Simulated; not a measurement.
**Cd4Te3Se: further runs on a relaxed guess**

The task, for Cd4Te3Se: see whether it has a gap, which orbitals make up the states near it and how charge is shared and locate the band edges and the effective masses.

Computed with an electronic-structure code (DFT PBE, scalar-relativistic, plane waves, PAW, unless a step's input says otherwise).

1 further run of the same task is left out (set aside as unsound or not needed). Runs told in other sessions of the task aren't counted.

### Step 1. The system as given

The structure is tetragonal, space group P-4m2 (No. 115). The conventional cell has a = 4.611 Å, b = 4.611 Å, c = 12.992 Å, α = 90.00°, β = 90.00°, γ = 90.00°. Cd (site symmetry 2mm) has 2 Se at 2.73 Å and 2 Te at 2.85 Å in its first shell of neighbours. Around Cd (site symmetry 2mm) lie 4 Te at 2.85 to 2.86 Å. Te (site symmetry -4m2) is surrounded by 4 Cd at 2.86 Å. Around Te (site symmetry 2mm) lie 4 Cd at 2.85 Å. Around Se (site symmetry -4m2) lie 4 Cd at 2.73 Å.

Coordinates:

```xyz
8
Lattice="4.6110 0.0000 0.0000 0.0000 4.6110 0.0000 0.0000 0.0000 12.9924" Properties=species:S:1:pos:R:3 pbc="T T T"
Cd    2.3055    0.0000    7.9492
Cd    0.0000    2.3055   11.3068
Cd    2.3055    0.0000    1.6856
Cd    0.0000    2.3055    5.0432
Te    0.0000    0.0000    0.0000
Te    2.3055    2.3055    3.3661
Te    2.3055    2.3055    9.6263
Se    0.0000    0.0000    6.4962
```

The cell was relaxed beforehand at this level, from a generated guess; it needn't be the stable form of this composition. At a tolerance of 0.02 Å it has space group P-4m2 (No. 115); it has 34.53 Å³/atom, an uncorrected energy of -0.50 eV/atom over the elements.

### Step 2. Electronic structure at the relaxed geometry

Contents of input.yaml:

```yaml
crystal:
  lattice:
    - [4.6110131128, 0.0, 0.0]
    - [0.0, 4.6110131128, 0.0]
    - [0.0, 0.0, 12.99240624]
  atoms:
    - { symbol: Cd, position: [0.5, 0.0, 0.6118376057] }
    - { symbol: Cd, position: [0.0, 0.5, 0.8702658377] }
    - { symbol: Cd, position: [0.5, 0.0, 0.1297341623] }
    - { symbol: Cd, position: [0.0, 0.5, 0.3881623943] }
    - { symbol: Te, position: [0.0, 0.0, 0.0] }
    - { symbol: Te, position: [0.5, 0.5, 0.2590847786] }
    - { symbol: Te, position: [0.5, 0.5, 0.7409152214] }
    - { symbol: Se, position: [0.0, 0.0, 0.5] }
basis:
  ecutwfc: 420
kpoints:
  mp_grid: { grid: [8, 8, 4] }
  band_path:
    path:
      - [[0.0, 0.0, 0.0], [0.0, 0.5, 0.0], [0.5, 0.5, 0.0], [0.0, 0.0, 0.0], [0.0, 0.0, 0.5], [0.0, 0.5, 0.5], [0.5, 0.5, 0.5], [0.0, 0.0, 0.5]]
      - [[0.0, 0.5, 0.0], [0.0, 0.5, 0.5]]
      - [[0.5, 0.5, 0.0], [0.5, 0.5, 0.5]]
    npoints: 14
hamiltonian:
  xc: pbe
scf:
  occupations: { method: gaussian, width: 0.02 }
  n_extra_bands: 20
output:
  forces: true
  stress: true
  eigenvalues: true
  populations: true
  dos: { projected: true, de: 0.02, nscf_kmesh: { grid: [12, 12, 6] } }
  bader: true
  write_density: true
  write_potential: true
  elf: true
  volumetric_format: npy
```

On the command line:

```bash
> dft run input.yaml --threads 1 --pin off --max-ram 2560MiB --backend cpu --events-out ev --progress --plain --runs-dir out
```

Log:

```text
Warning: RAYON_NUM_THREADS=1 ignored (pool sized by the plan → 1); use --threads N
scf.n_extra_bands = 20 over 72 filled bands (N_el = 144.0): the run solves 92 bands
Engine: dft, x86_64-unknown-linux-gnu
Pseudopotentials: kind: paw
Pseudopotential: Cd, paw, valence charge 20, recommended cutoff 420 eV (normal), Cd.paw
Pseudopotential: Te, paw, valence charge 16, recommended cutoff 420 eV (normal), Te.paw
Pseudopotential: Se, paw, valence charge 16, recommended cutoff 420 eV (normal), Se.paw
Functional definition: PBE
  parameter kappa = 0.804
  parameter beta = 0.06672455060314922
  exchange = pbe_x(kappa = kappa, mu = beta*pi^2/3)
  correlation = pbe_c(beta = beta)
Crystal: 8 atoms, lattice volume = 276.237 Å³
Basis set: ecut = 420 eV, 5419 PW (Γ), exchange–correlation on 64×64×180 points (8 copies of the dense FFT grid, shifted against one another)
Bands: 92, of which v1, the nominal top of the filled ones, is band 72 counted from 1 (71 counted from 0)
Symmetry: 8 space group operations
Space group: P-4m2 (ITA 115), of the structure as read, at distance tolerance 6.5e-5 Å
k-points: 45 of 256 (time reversal used)
Non-local potential: Cd, projectors of the file, l = 0: 3, l = 1: 2, l = 2: 2, l = 3: 1
Non-local potential: Te, projectors of the file, l = 0: 2, l = 1: 2, l = 2: 2, l = 3: 2
Non-local potential: Se, projectors of the file, l = 0: 2, l = 1: 2, l = 2: 3, l = 3: 1
PAW form: soft (Blöchl's): semilocal exchange-correlation on the pseudo side does not see the compensation charge
PAW one-centre angular grid: Cd, 590 points (default); XC on 64 Gauss nodes
PAW one-centre angular grid: Te, 590 points (default); XC on 64 Gauss nodes
PAW one-centre angular grid: Se, 590 points (default); XC on 64 Gauss nodes
Initial density: superposition of atomic densities (neutral atoms: chi_scale 0, normalization atom), corrected by the library's trained network
Initial wavefunctions: pseudopotential atomic-orbital guess
Functional: x = pbe(κ = 0.804, μ = 0.2195149727645171), c = pbe(β = 0.06672455060314922)
SCF iter   1: F=—  HF=-59430.746040 eV  |F-HF|=—  |Δ(HF+E_count)|=         —  Δρ=1.37e-3  dr2=1.33e-2  ethr=1.77e-3  ⟨swp⟩=6.8  Hψ=16221  notcnv=0  defer=222
preconditioner: auto → Resta (q_TF=auto, 2.448 Å⁻¹)  ε∞=3.5  [insulator: Δε(μ)=0.464 eV  Ē_g=12.007 eV  σ=0.020 eV  W_gap=1.00  n_scr=74 (ndim 8)  ℏωp=19.0 eV  f_vac=0.209  D(μ)=0.00/eV (n_scr^D=0)  ε∞_Penn≈3.5]
SCF iter   2: F=—  HF=-59430.744565 eV  |F-HF|=—  |Δ(HF+E_count)|=   1.47e-3  Δρ=7.28e-4  dr2=3.31e-3  ethr=9.22e-6  ⟨swp⟩=2.1  Hψ=6654  notcnv=0  defer=640
SCF iter   3: F=—  HF=-59430.744464 eV  |F-HF|=—  |Δ(HF+E_count)|=   1.01e-4  Δρ=2.63e-4  dr2=2.60e-4  ethr=2.30e-6  ⟨swp⟩=2.0  Hψ=5329  notcnv=0  defer=640
SCF iter   4: F=—  HF=-59430.744558 eV  |F-HF|=—  |Δ(HF+E_count)|=   9.36e-5  Δρ=1.08e-4  dr2=5.61e-5  ethr=1.80e-7  ⟨swp⟩=2.0  Hψ=5120  notcnv=0  defer=640
SCF iter   5: F=—  HF=-59430.744654 eV  |F-HF|=—  |Δ(HF+E_count)|=   9.64e-5  Δρ=3.96e-5  dr2=1.03e-5  ethr=3.89e-8  ⟨swp⟩=2.0  Hψ=5120  notcnv=0  defer=640
SCF iter   6: F=—  HF=-59430.744662 eV  |F-HF|=—  |Δ(HF+E_count)|=   7.60e-6  Δρ=1.74e-5  dr2=1.30e-6  ethr=7.13e-9  ⟨swp⟩=2.0  Hψ=5120  notcnv=0  defer=640
SCF iter   7: F=—  HF=-59430.744663 eV  |F-HF|=—  |Δ(HF+E_count)|=   1.19e-6  Δρ=6.74e-6  dr2=1.48e-7  ethr=9.04e-10  ⟨swp⟩=2.0  Hψ=6254  notcnv=0  defer=640
SCF iter   8: F=-59430.744663 eV  HF=-59430.744663 eV  |F-HF|=2.09e-8  |Δ(HF+E_count)|=   2.54e-7  Δρ=1.83e-6  dr2=1.19e-8  ethr=6.94e-11  ⟨swp⟩=16.9  Hψ=31953  notcnv=0
SCF 1 converged in 8 iterations: F = -59430.744663 eV  dr2 = 1.19e-8
NSCF: frozen V_eff on 129 k-points
NSCF: frozen V_eff on 112 k-points
SCF converged after 8 iterations
Free energy (F): -59430.744663 eV
Harris-Foulkes:  -59430.744663 eV  (|F-HF|=2.09e-8)
Internal energy: -59430.744663 eV  (E = F + TS)
E sigma→0 (E₀):  -59430.744663 eV
Fermi energy:    6.925964 eV
--- Per-component energies (eV) ---
  E_band       = -3357.411782
  E_kinetic    = 2676.290457
  E_local      = -23323.682466  (includes V_loc(G=0)·N_el)
  E_nonlocal   = -1392.231182
  E_hartree    = 11530.444704
  E_xc         = -1181.826386
  E_vxc        = -1294.074633  (∫ρ·V_xc dr)
  E_paw        = -32233.144993  (= ΣΔE_a)
  E_vpaw       = -3084.605750  (= ΣTr[D̂ρ^β])
  E_aug_tail   = -0.001096  (compensation charges beyond the density's cutoff)
  E_ewald      = -15506.593700
  E_smearing   = -0.000000  (= −TS)
  E_closure    = -0.000000  (closes the sum)
  Σ components = -59430.744663   (vs F -59430.744663, Δ=0.00e0)
--- Forces (eV/Å), atoms counted from 1 ---
  atom   1  Cd    -0.00000000     0.00000000     0.00003905
  atom   2  Cd     0.00000000     0.00000000     0.00005050
  atom   3  Cd    -0.00000000     0.00000000    -0.00005050
  atom   4  Cd    -0.00000000     0.00000000    -0.00003905
  atom   5  Te     0.00000000     0.00000000     0.00000000
  atom   6  Te     0.00000000     0.00000000     0.00015952
  atom   7  Te     0.00000000     0.00000000    -0.00015952
  atom   8  Se     0.00000000     0.00000000     0.00000000
  max |Σ_I F_I| component: 2.22e-18 eV/Å
--- Stress (GPa, compression-positive) ---
       -0.002317       0.000000       0.000000
        0.000000      -0.002317       0.000000
       -0.000000       0.000000      -0.000627
  P = ⅓ Tr σ = -0.0018 GPa (-0.018 kbar)
--- Band table (eV; the first three rows and the last of 45) ---
  k-point 0: bands = ["-95.2603", "-95.2603", "-95.2118", "-95.2118", "-56.3248", "-56.3248", "-56.3244", "-56.3244", "-56.3183", "-56.3183", "-56.2870", "-56.2870", "-56.2840", "-56.2839", "-56.2597", "-56.2597", "-40.1707", "-40.1680", "-40.1486", "-40.1486", "-40.1395", "-29.1760", "-29.1760", "-29.1718", "-29.1703", "-29.1652", "-29.1652", "-29.1639", "-29.1632", "-29.1632", "-29.1609", "-29.1609", "-29.1561", "-29.1561", "-29.1498", "-29.1498", "-5.5770", "-4.0784", "-3.9205", "-3.7615", "-1.3664", "-1.3664", "-1.3634", "-1.3010", "-1.3010", "-1.2906", "-1.2906", "-1.2239", "-1.2220", "-1.2135", "-1.2068", "-1.2068", "-1.1457", "-1.1428", "-1.1313", "-1.1122", "-1.1024", "-1.0772", "-1.0701", "-0.7276", "2.6909", "4.0102", "4.2298", "4.8758", "4.8758", "5.5905", "5.5905", "5.8506", "5.8506", "6.6312", "6.6844", "6.6844", "7.1670", "9.4612", "9.4897", "9.6199", "9.6667", "10.1082", "10.2788", "11.5818", "11.5818", "11.6127", "13.1154", "13.1154", "13.4657", "13.4657", "13.6260", "13.6754", "14.4149", "15.2578", "15.6757", "15.6757"]
  k-point 1: bands = ["-95.2603", "-95.2603", "-95.2118", "-95.2118", "-56.3248", "-56.3248", "-56.3244", "-56.3244", "-56.3183", "-56.3183", "-56.2870", "-56.2870", "-56.2840", "-56.2839", "-56.2597", "-56.2597", "-40.1707", "-40.1680", "-40.1486", "-40.1486", "-40.1395", "-29.1760", "-29.1760", "-29.1718", "-29.1703", "-29.1652", "-29.1652", "-29.1639", "-29.1632", "-29.1632", "-29.1609", "-29.1609", "-29.1561", "-29.1561", "-29.1498", "-29.1498", "-5.5770", "-4.0810", "-3.9167", "-3.7626", "-1.3613", "-1.3613", "-1.3536", "-1.3237", "-1.3237", "-1.2684", "-1.2684", "-1.2653", "-1.2216", "-1.2114", "-1.2114", "-1.2087", "-1.1525", "-1.1426", "-1.1316", "-1.1165", "-1.1022", "-1.0702", "-1.0021", "-0.7704", "2.7949", "3.5721", "4.7394", "4.9031", "4.9031", "5.4383", "5.4383", "6.0476", "6.0476", "6.1013", "6.6061", "6.6061", "7.7190", "9.1220", "9.4842", "9.6590", "9.6963", "9.9798", "10.5443", "11.4213", "11.6983", "11.6983", "12.6515", "12.6515", "13.8099", "13.9594", "14.0052", "14.0052", "14.7057", "14.9860", "15.3767", "15.3767"]
  k-point 2: bands = ["-95.2603", "-95.2603", "-95.2118", "-95.2118", "-56.3248", "-56.3248", "-56.3244", "-56.3244", "-56.3183", "-56.3183", "-56.2870", "-56.2870", "-56.2840", "-56.2839", "-56.2597", "-56.2597", "-40.1707", "-40.1680", "-40.1486", "-40.1486", "-40.1395", "-29.1760", "-29.1760", "-29.1718", "-29.1703", "-29.1652", "-29.1652", "-29.1639", "-29.1632", "-29.1632", "-29.1609", "-29.1609", "-29.1561", "-29.1561", "-29.1498", "-29.1498", "-5.5769", "-4.0836", "-3.9129", "-3.7638", "-1.3484", "-1.3484", "-1.3442", "-1.3442", "-1.3328", "-1.3059", "-1.2540", "-1.2540", "-1.2181", "-1.2181", "-1.2168", "-1.2134", "-1.1534", "-1.1425", "-1.1319", "-1.1175", "-1.1021", "-1.0702", "-0.8923", "-0.8637", "3.0043", "3.2236", "4.9378", "4.9378", "5.3216", "5.3335", "5.3335", "5.4834", "6.2476", "6.2476", "6.4701", "6.4701", "8.3928", "8.5297", "9.5183", "9.6048", "9.8129", "9.8431", "10.8759", "11.1000", "11.9049", "11.9049", "12.2876", "12.2876", "14.2493", "14.3016", "14.6139", "14.6139", "14.7242", "14.8231", "14.8342", "14.8342"]
  k-point 44: bands = ["-95.2603", "-95.2603", "-95.2118", "-95.2118", "-56.3248", "-56.3248", "-56.3244", "-56.3244", "-56.3183", "-56.3183", "-56.2870", "-56.2870", "-56.2839", "-56.2839", "-56.2598", "-56.2597", "-40.1706", "-40.1680", "-40.1486", "-40.1486", "-40.1395", "-29.1762", "-29.1762", "-29.1715", "-29.1695", "-29.1654", "-29.1654", "-29.1641", "-29.1634", "-29.1634", "-29.1605", "-29.1605", "-29.1554", "-29.1554", "-29.1500", "-29.1500", "-5.3905", "-3.6895", "-3.6893", "-3.6884", "-1.2601", "-1.2538", "-1.2458", "-1.2458", "-1.2454", "-1.2383", "-1.2383", "-1.1959", "-1.1959", "-1.1687", "-1.1687", "-1.1665", "-1.1214", "-1.1214", "-1.0885", "-1.0885", "-0.8060", "-0.6687", "-0.6675", "-0.6396", "2.6615", "2.6615", "2.7849", "2.7849", "4.6804", "4.7658", "4.7658", "4.8019", "4.8019", "4.8433", "4.8925", "4.9287", "9.9234", "9.9234", "10.0696", "10.1353", "10.1979", "10.2499", "10.2770", "10.2770", "13.7925", "13.7925", "13.8833", "14.1043", "14.1093", "14.5169", "14.6280", "14.6280", "15.7358", "15.7358", "16.2733", "16.2733"]
--- Löwdin populations: 8 sites ---
  site symbol       q [e]
     0     Cd     18.8401
     1     Cd     18.8734
     2     Cd     18.8734
     3     Cd     18.8401
     4     Te     16.9142
     5     Te     16.9135
     6     Te     16.9135
     7     Se     17.0176
  spilling = 0.005654 (of n_electrons = 144.000000)
--- Bader charges: 8 sites ---
  site symbol  charge [e]  shift [e]
     0     Cd      0.6250     0.0010
     1     Cd      0.5240     0.0006
     2     Cd      0.5240     0.0006
     3     Cd      0.6250     0.0010
     4     Te     -0.5222     0.0006
     5     Te     -0.5225     0.0006
     6     Te     -0.5225     0.0006
     7     Se     -0.7308     0.0014
  estimated error of the sums over rays = 3.1e-4 e
```

It took 18 min on 1 thread of Intel Xeon at 2.50GHz (Skylake/Cascade Lake), shared host; peak memory 1.9 GiB.

By site:

```csv
atom,Löwdin electrons,Bader charge (e),Bader volume (Å³)
Cd1,18.84,+0.62,25.5
Cd2,18.87,+0.52,26.2
Cd3,18.87,+0.52,26.2
Cd4,18.84,+0.62,25.5
Te5,16.91,-0.52,45.2
Te6,16.91,-0.52,45.1
Te7,16.91,-0.52,45.1
Se8,17.02,-0.73,37.0
```

The Löwdin counts miss 0.81 of the 144 electrons, which the atomic orbitals do not span, so they are no charges.

From bands.tsv, the levels nearest the gap at the path's corners, in eV from the valence-band top:

```
point  band 69  band 70  band 71  band 72  band 73  band 74  band 75  band 76
    Γ    -0.83    -0.05     0.00     0.00     0.48     2.78     2.81     2.94
    X    -0.71    -0.59    -0.58    -0.55     1.64     2.01     3.00     3.23
    M    -1.73    -1.69    -1.69    -1.61     2.77     2.85     2.85     2.85
    Γ    -0.83    -0.05     0.00     0.00     0.48     2.78     2.81     2.94
    Z    -0.44    -0.44    -0.21    -0.21     1.71     1.85     2.83     2.92
    R    -1.23    -0.58    -0.58    -0.57     2.17     2.49     2.52     2.75
    A    -1.88    -1.84    -1.79    -1.76     3.24     3.24     3.39     3.45
    Z    -0.44    -0.44    -0.21    -0.21     1.71     1.85     2.83     2.92
    X    -0.71    -0.59    -0.58    -0.55     1.64     2.01     3.00     3.23
    R    -1.23    -0.58    -0.58    -0.57     2.17     2.49     2.52     2.75
    M    -1.73    -1.69    -1.69    -1.61     2.77     2.85     2.85     2.85
    A    -1.88    -1.84    -1.79    -1.76     3.24     3.24     3.39     3.45
```

Highest filled and lowest empty level along the path:

```
distance (1/Å)  highest filled (eV)  lowest empty (eV)
          0.00                 0.00               0.48
          0.19                -0.04               1.38
          0.39                -0.19               2.11
          0.58                -0.44               1.72
          0.78                -0.70               1.82
          0.97                -1.03               2.75
          1.17                -1.53               3.02
          1.36                -1.61               2.77
          1.64                -1.23               2.90
          1.91                -0.60               2.61
          2.19                -0.12               1.13
          2.36                -0.01               0.56
          2.43                -0.06               0.93
          2.50                -0.15               1.35
          2.57                -0.21               1.71
          2.76                -0.22               1.73
          2.96                -0.28               1.75
          3.15                -0.44               2.04
          3.35                -0.68               2.29
          3.54                -1.10               2.82
          3.74                -1.44               3.00
          3.93                -1.76               3.24
          4.21                -1.32               3.00
          4.48                -0.53               2.54
          4.76                -0.13               1.76
          4.91                -0.55               1.64
          4.98                -0.56               1.74
          5.05                -0.56               1.95
          5.12                -0.57               2.16
          5.17                -1.62               2.79
          5.24                -1.65               2.91
          5.31                -1.71               3.12
          5.38                -1.76               3.24
```

Counts of states by energy window (eV from the valence-band top), total and by projection:

```
from  to  total  Cd 5s  Cd 4d  Te 5p  Se 4p
  -8  -7  37.60   0.13  36.25   0.39   0.17
  -7  -6   0.00   0.00   0.00   0.00   0.00
  -6  -5   0.00   0.00   0.00   0.00   0.00
  -5  -4   0.35   0.11   0.00   0.13   0.09
  -4  -3   6.23   2.17   0.11   2.69   0.98
  -3  -2   3.21   0.30   0.09   1.65   0.95
  -2  -1   8.97   0.18   0.23   5.97   2.14
  -1   0   5.24   0.04   0.17   4.07   0.73
   0   1   0.01   0.01   0.00   0.00   0.00
   1   2   0.54   0.27   0.00   0.12   0.04
   2   3   3.50   1.57   0.01   0.82   0.24
   3   4   5.41   1.73   0.01   1.04   0.31
   4   5   4.94   0.32   0.01   0.28   0.09
   5   6   7.49   0.14   0.01   0.21   0.06
```

Below -8 eV lie 82 or so more states.

Density in a lattice plane of the grid's cell (edges 4.61 and 12.99 Å, at 0.000 of the third edge), which holds Cd and Te and Se.

Ten even steps from ' ' (0.01 e/Å³) to '@' (41.31 e/Å³):
```
                
                
                
                
                
                
        ::      
      ..++..    
                
@@              
                
                
                
                
                
                
      ..==..    
        --      
                
==..          ..
```
Columns run along the first of these edges and rows up along the second, over one cell in 8 and 20 even steps from the bottom left corner. Atoms in the plane (fractional): Cd at (0.50, 0.61), Cd at (0.50, 0.13), Te at (0.00, 0.00), Se at (0.00, 0.50).

ELF in the same plane.

Values, 12 rows by 6 columns:
```
0.57 0.63 0.25 0.01 0.25 0.63
0.11 0.05 0.01 0.01 0.01 0.05
0.00 0.01 0.07 0.10 0.07 0.01
0.06 0.10 0.25 0.43 0.25 0.10
0.77 0.59 0.31 0.71 0.31 0.59
0.11 0.78 0.37 0.13 0.37 0.78
0.77 0.65 0.13 0.01 0.13 0.65
0.06 0.02 0.01 0.02 0.01 0.02
0.00 0.02 0.11 0.14 0.11 0.02
0.11 0.14 0.32 0.61 0.32 0.14
0.57 0.65 0.22 0.51 0.22 0.65
0.41 0.42 0.58 0.12 0.58 0.42
```
Columns run along the first of these edges and rows up along the second, over one cell in 6 and 12 even steps from the bottom left corner. Atoms in the plane (fractional): Cd at (0.50, 0.61), Cd at (0.50, 0.13), Te at (0.00, 0.00), Se at (0.00, 0.50).

Both are smooth fields of the valence electrons: close to the nuclei they are not physical.

Maxima of ELF outside the ion cores: 0.82 in the shell around Se, 0.9 Å from Se; 0.69 beside Te, off the lines to its neighbours, 1.3 Å from Te; 0.68 on the Te–Cd line, 1.3 Å from Te.

### Step 3. Band edges anywhere in the zone

Contents of input.yaml:

```yaml
crystal:
  lattice:
    - [4.6110131128, 0.0, 0.0]
    - [0.0, 4.6110131128, 0.0]
    - [0.0, 0.0, 12.99240624]
  atoms:
    - { symbol: Cd, position: [0.5, 0.0, 0.6118376057] }
    - { symbol: Cd, position: [0.0, 0.5, 0.8702658377] }
    - { symbol: Cd, position: [0.5, 0.0, 0.1297341623] }
    - { symbol: Cd, position: [0.0, 0.5, 0.3881623943] }
    - { symbol: Te, position: [0.0, 0.0, 0.0] }
    - { symbol: Te, position: [0.5, 0.5, 0.2590847786] }
    - { symbol: Te, position: [0.5, 0.5, 0.7409152214] }
    - { symbol: Se, position: [0.0, 0.0, 0.5] }
basis:
  ecutwfc: 420
kpoints:
  mp_grid: { grid: [8, 8, 4] }
  band_path: { path: [VBM, CBM], npoints: 2 }
hamiltonian:
  xc: pbe
scf:
  occupations: { method: gaussian, width: 0.02 }
output:
  forces: false
  stress: false
  eigenvalues: true
checkpoint:
  read: start.run
  write: ck
  compress: false
  write_wavefunctions: false
  write_every: 100000
```

On the command line:

```bash
> dft run input.yaml --threads 1 --pin off --max-ram 2560MiB --backend cpu --events-out ev --progress --plain --runs-dir out
```

Log, shortened:

```text
Warning: checkpoint.read: basis.xc_grid differs: saved 2, current 1 (points along each axis for each point of the dense box; where the key is left out runs that use forces, runs that use the stress, dielectric runs by a finite field, finite-displacement phonons, runs of [...]
Warning: RAYON_NUM_THREADS=1 ignored (pool sized by the plan → 1); use --threads N
[...]
[... 5 set-up lines as earlier in the session ...]
[...]
Crystal: 8 atoms, lattice volume = 276.237 Å³
Basis set: ecut = 420 eV, 5419 PW (Γ)
Bands: 87, of which v1, the nominal top of the filled ones, is band 72 counted from 1 (71 counted from 0)
[... 2 set-up lines as earlier in the session ...]
k-points: 45 of 256 (time reversal used)
[...]
SCF iter   1: F=—  HF=-59430.744625 eV  |F-HF|=—  |Δ(HF+E_count)|=         —  Δρ=1.92e-6  dr2=1.23e-8  ethr=1.44e-7  ⟨swp⟩=4.0  Hψ=25822  notcnv=0
[...]
SCF iter   3: F=-59430.744725 eV  HF=-59430.744725 eV  |F-HF|=3.86e-9  |Δ(HF+E_count)|=   1.01e-8  Δρ=5.32e-7  dr2=1.36e-9  ethr=3.39e-12  ⟨swp⟩=1.0  Hψ=9164  notcnv=0
[...]
NSCF: frozen V_eff on 40 k-points
NSCF: frozen V_eff on 40 k-points
NSCF: frozen V_eff on 40 k-points
NSCF: frozen V_eff on 23 k-points
NSCF: frozen V_eff on 5 k-points
NSCF: frozen V_eff on 5 k-points
NSCF: frozen V_eff on 5 k-points
NSCF: frozen V_eff on 5 k-points
NSCF: frozen V_eff on 5 k-points
NSCF: frozen V_eff on 5 k-points
NSCF: frozen V_eff on 3 k-points
SCF converged after 3 iterations
Free energy (F): -59430.744725 eV
[...]
E sigma→0 (E₀):  -59430.744725 eV
Fermi energy:    6.925966 eV
[...]
--- Band table (eV; the first three rows and the last of 45) ---
[...]
```

It took 5.7 min on 1 thread of Intel Xeon at 2.50GHz (Skylake/Cascade Lake), shared host; peak memory 0.96 GiB.

start.run is the saved state of the run that this one goes on from.

(Continued in part 2 of 2.)
